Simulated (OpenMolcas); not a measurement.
# Ni³⁺ among point charges: CASSCF and CASPT2 levels and susceptibility

Aim: the splitting of the states of Ni³⁺ in the field of 6 point charges, its lowest levels with spin-orbit coupling and its magnetic susceptibility.

Program: OpenMolcas 26.06. Level of theory: state-averaged CASSCF and CASPT2, spin-orbit coupling by RASSI with atomic mean-field integrals. These are calculated values, not measurements, unless marked.

**1. Starting point**

* Species: Ni³⁺ (nickel, Z = 28, 25 electrons)
* Basis: ANO-RCC-VDZP [5s4p2d1f], 34 functions
* Scalar Hamiltonian: DKH2, point nucleus
* Inactive shells: 1s 2s 2p 3s 3p
* Active space: 7 electrons in 5 orbitals (3d)
* Some configurations of this space: 3d⁷
* Orbitals: optimised for each spin and parity, averaged over all roots

Outer shells as boxes (Hund's rule):

3d7
```
3d [↑↓][↑↓][↑ ][↑ ][↑ ]
```

The ion sits among 6 point charges of -2.2 e arranged as an octahedron (Oh), 1.67 Å from the ion.

The work runs as a chain of OpenMolcas steps in one folder; each step below is one input file. Labels, J, g values, rates, χT and fits are worked out afterwards by a script from the matrices that RASSI stores. The input lists half of the charges; inversion (Group=XYZ) makes the rest.

**2. GATEWAY and SEWARD: basis and integrals**

Contents of a.inp:

```
&GATEWAY
Coord
1

Ni 0.0 0.0 0.0
Basis=ANO-RCC-VDZP
Group=XYZ
NoMove
AngMom=0.0 0.0 0.0
AMFI
XField
3 Angstrom 0
1.670000 0.000000 0.000000 -2.200000
0.000000 1.670000 0.000000 -2.200000
0.000000 0.000000 1.670000 -2.200000
&SEWARD
```

Launch:

```sh
> OMP_NUM_THREADS=1 MOLCAS_MEM=1689 MOLCAS_PROJECT=a pymolcas a.inp > a.log
```

Standard output:

```text
Basis set label: NI.ANO-RCC...5S4P2D1F.

      Electronic valence basis set:
      ------------------
      Associated Effective Charge  28.000000 au
      Associated Actual Charge     28.000000 au
      Nuclear Model: Point charge

      Shell  nPrim  nBasis  Cartesian Spherical Contaminant
         s      21       5        X
         p      15       4        X
         d      10       2                 X
         f       6       1                 X
                  Relativistic Douglas-Kroll-Hess integrals:
                    - DKH order of Hamiltonian: 2
                    - DKH order of Properties : 0
                  Atomic mean-field integrals
```

**3. CASSCF: quartets of even parity, 10 roots**

Contents of a.inp:

```
&RASSCF
FileOrb=start.orb
Symmetry=1
Spin=4
nActEl=7 0 0
Inactive=3 6
Ras2=5 0
CIRoot=10 10 1
SDav=10
CIMx=300
Iter=120 100
PrWF=0.3
OrbListing=Nothing
MaxOrb=0
>>> COPY $Project.JobIph JOB001
```

Launch:

```sh
> OMP_NUM_THREADS=1 MOLCAS_MEM=1689 MOLCAS_PROJECT=a pymolcas a.inp > a.log
```

start.orb holds the contracted functions of the basis, ordered by shell, or the orbitals of the step before.

Standard output:

```text
Wave function specifications:
      -----------------------------

      Number of closed shell electrons          18
      Number of electrons in active shells       7
      Max number of holes in RAS1 space          0
      Max nr of electrons in RAS3 space          0
      Number of inactive orbitals                9
      Number of active orbitals                  5
      Number of secondary orbitals              20
      Spin quantum number                      1.5
      State symmetry                             1
Orbital specifications:
      -----------------------

      Symmetry species                           1   2
                                                ag  au
      Frozen orbitals                            0   0
      Inactive orbitals                          3   6
      Active orbitals                            5   0
      RAS1 orbitals                              0   0
      RAS2 orbitals                              5   0
      RAS3 orbitals                              0   0
      Secondary orbitals                         7  13
      Deleted orbitals                           0   0
      Number of basis functions                 15  19
      Number of CSFs                            10
      Number of root(s) required                10
      Iter CI   SX   CI       RASSCF       Energy    max ROT     max BLB   max BLB  Level Ln srch  Step   QN
          iter iter root      energy       change     param      element    value   shift minimum  type update
 Nr of preliminary CI iterations:   1
      Total energies have been shifted. Add                -1000.00 au
        1   1    6    0  -529.11758358    0.00E+00  -1.51E-01*   8  15 1  6.78E-01*  0.44   0.00    SX    NO
        2   1    6    0  -529.44441272   -3.27E-01*  4.21E-02    5  11 2  3.52E-01*  0.90   0.00    SX    NO
        3   1    5    0  -529.48569419   -4.13E-02*  1.97E-02    8  15 1  8.04E-02*  0.72   0.00    SX    NO
        4   1    5    0  -529.49015479   -4.46E-03* -7.02E-03    6  12 2  4.34E-02*  0.78   0.00    SX    NO
        5   1    5    0  -529.49092437   -7.70E-04* -2.19E-03    6  12 2 -1.41E-02*  0.75   0.73    QN   YES
        6   1    4    0  -529.49106383   -1.39E-04* -4.51E-04    6  13 1  1.75E-03*  0.76   1.04    QN   YES
        7   1    4    0  -529.49106629   -2.46E-06*  2.36E-04    8  15 1  5.06E-04*  0.76   1.52    LS   YES
        8   1    4    0  -529.49106662   -3.30E-07* -6.09E-05    5  12 1 -2.73E-04*  0.76   1.00    QN   YES
        9   1    4    0  -529.49106668   -6.37E-08* -1.10E-05    4  11 1 -3.61E-05   0.76   1.12    QN   YES
       10   1    3    0  -529.49106668   -1.82E-09   1.37E-06    4  10 2 -1.35E-05   0.76   1.16    QN   YES
      Convergence after 10 iterations
       11   1    3    0  -529.49106668   -8.07E-11   1.37E-06    6  12 2 -1.47E-06   0.76   1.16    QN   YES
      Natural orbitals and occupation numbers for root  1
      sym 1:   1.106520   1.893480   1.000000   1.893480   1.106520
      Natural orbitals and occupation numbers for root  2
      sym 1:   1.916835   1.916835   1.000000   1.083165   1.083165
      Natural orbitals and occupation numbers for root  3
      sym 1:   1.915769   1.084231   1.084231   1.915769   1.000000
::    RASSCF root number  1 Total energy:  -1529.54362771
::    RASSCF root number  2 Total energy:  -1529.54362771
::    RASSCF root number  3 Total energy:  -1529.54362771
::    RASSCF root number  4 Total energy:  -1529.51257452
::    RASSCF root number  5 Total energy:  -1529.51257452
::    RASSCF root number  6 Total energy:  -1529.51257452
::    RASSCF root number  7 Total energy:  -1529.47517197
::    RASSCF root number  8 Total energy:  -1529.42229606
::    RASSCF root number  9 Total energy:  -1529.42229606
::    RASSCF root number 10 Total energy:  -1529.42229606
```

**4. Reference wave functions, doublets of even parity, 40 roots**

Contents of a.inp:

```
&RASSCF
FileOrb=start.orb
Symmetry=1
Spin=2
nActEl=7 0 0
Inactive=3 6
Ras2=5 0
CIRoot=40 40 1
SDav=40
CIMx=300
Iter=120 100
PrWF=0.3
OrbListing=Nothing
MaxOrb=0
>>> COPY $Project.JobIph JOB002
```

Standard output:

```text
Wave function specifications:
      -----------------------------

      Number of closed shell electrons          18
      Number of electrons in active shells       7
      Max number of holes in RAS1 space          0
      Max nr of electrons in RAS3 space          0
      Number of inactive orbitals                9
      Number of active orbitals                  5
      Number of secondary orbitals              20
      Spin quantum number                      0.5
      State symmetry                             1
Orbital specifications:
      -----------------------

      Symmetry species                           1   2
                                                ag  au
      Frozen orbitals                            0   0
      Inactive orbitals                          3   6
      Active orbitals                            5   0
      RAS1 orbitals                              0   0
      RAS2 orbitals                              5   0
      RAS3 orbitals                              0   0
      Secondary orbitals                         7  13
      Deleted orbitals                           0   0
      Number of basis functions                 15  19
      Number of CSFs                            40
      Number of root(s) required                40
      Iter CI   SX   CI       RASSCF       Energy    max ROT     max BLB   max BLB  Level Ln srch  Step   QN
          iter iter root      energy       change     param      element    value   shift minimum  type update
 Nr of preliminary CI iterations:   1
      Total energies have been shifted. Add                -1000.00 au
        1   1    3    0  -529.35237054    0.00E+00   4.58E-03    5  12 1 -1.72E-02*  0.76   0.00    SX    NO
        2   1    5    0  -529.35271542   -3.45E-04* -8.91E-04    4  12 2 -1.25E-02*  0.74   0.00    SX    NO
        3   1    5    0  -529.35275686   -4.14E-05* -6.42E-04    5  12 1 -2.41E-03*  0.75   0.00    SX    NO
        4   1    4    0  -529.35276262   -5.77E-06* -1.82E-04    4  12 2 -1.65E-03*  0.75   0.00    SX    NO
        5   1    4    0  -529.35276350   -8.71E-07*  6.94E-05    4  12 2  4.12E-04*  0.75   0.73    QN   YES
        6   1    3    0  -529.35276366   -1.65E-07*  6.33E-06    4  12 2 -3.72E-05   0.75   1.04    QN   YES
        7   1    3    0  -529.35276366   -1.93E-09  -1.37E-06    4  12 2 -1.26E-05   0.75   1.27    QN   YES
      Convergence after  7 iterations
        8   1    3    0  -529.35276366   -1.12E-10  -1.37E-06    4   9 2  3.12E-07   0.75   1.27    QN   YES
      Natural orbitals and occupation numbers for root  1
      sym 1:   1.948121   1.908712   0.207417   1.909669   1.026081
      Natural orbitals and occupation numbers for root  2
      sym 1:   1.934666   1.896213   1.026081   1.935623   0.207417
      Natural orbitals and occupation numbers for root  3
      sym 1:   1.896148   1.857180   1.101117   1.117954   1.027602
::    RASSCF root number  1 Total energy:  -1529.45906292
::    RASSCF root number  2 Total energy:  -1529.45906292
::    RASSCF root number  3 Total energy:  -1529.43760164
::    RASSCF root number  4 Total energy:  -1529.43760164
::    RASSCF root number  5 Total energy:  -1529.43760164
::    RASSCF root number  6 Total energy:  -1529.43490407
::    RASSCF root number  7 Total energy:  -1529.43490407
::    RASSCF root number  8 Total energy:  -1529.43490407
::    RASSCF root number  9 Total energy:  -1529.41831758
::    RASSCF root number 10 Total energy:  -1529.40588930
::    RASSCF root number 11 Total energy:  -1529.40588930
::    RASSCF root number 12 Total energy:  -1529.40588930
::    RASSCF root number 13 Total energy:  -1529.39302678
::    RASSCF root number 14 Total energy:  -1529.39302678
::    RASSCF root number 15 Total energy:  -1529.39302678
::    RASSCF root number 16 Total energy:  -1529.39270132
::    RASSCF root number 17 Total energy:  -1529.39270132
::    RASSCF root number 18 Total energy:  -1529.39270132
::    RASSCF root number 19 Total energy:  -1529.38257863
::    RASSCF root number 20 Total energy:  -1529.38257863
::    RASSCF root number 21 Total energy:  -1529.36629873
::    RASSCF root number 22 Total energy:  -1529.36629873
::    RASSCF root number 23 Total energy:  -1529.36629873
::    RASSCF root number 24 Total energy:  -1529.36530523
::    RASSCF root number 25 Total energy:  -1529.36530523
::    RASSCF root number 26 Total energy:  -1529.36420957
::    RASSCF root number 27 Total energy:  -1529.36420957
::    RASSCF root number 28 Total energy:  -1529.36420957
::    RASSCF root number 29 Total energy:  -1529.29753277
::    RASSCF root number 30 Total energy:  -1529.29753277
```

(Part 1 of 2 ends here.)

Cost: of two timed runs behind this, the shorter took 3.1 s of wall time and the longer 9.9 s, on one thread (processor not recorded).
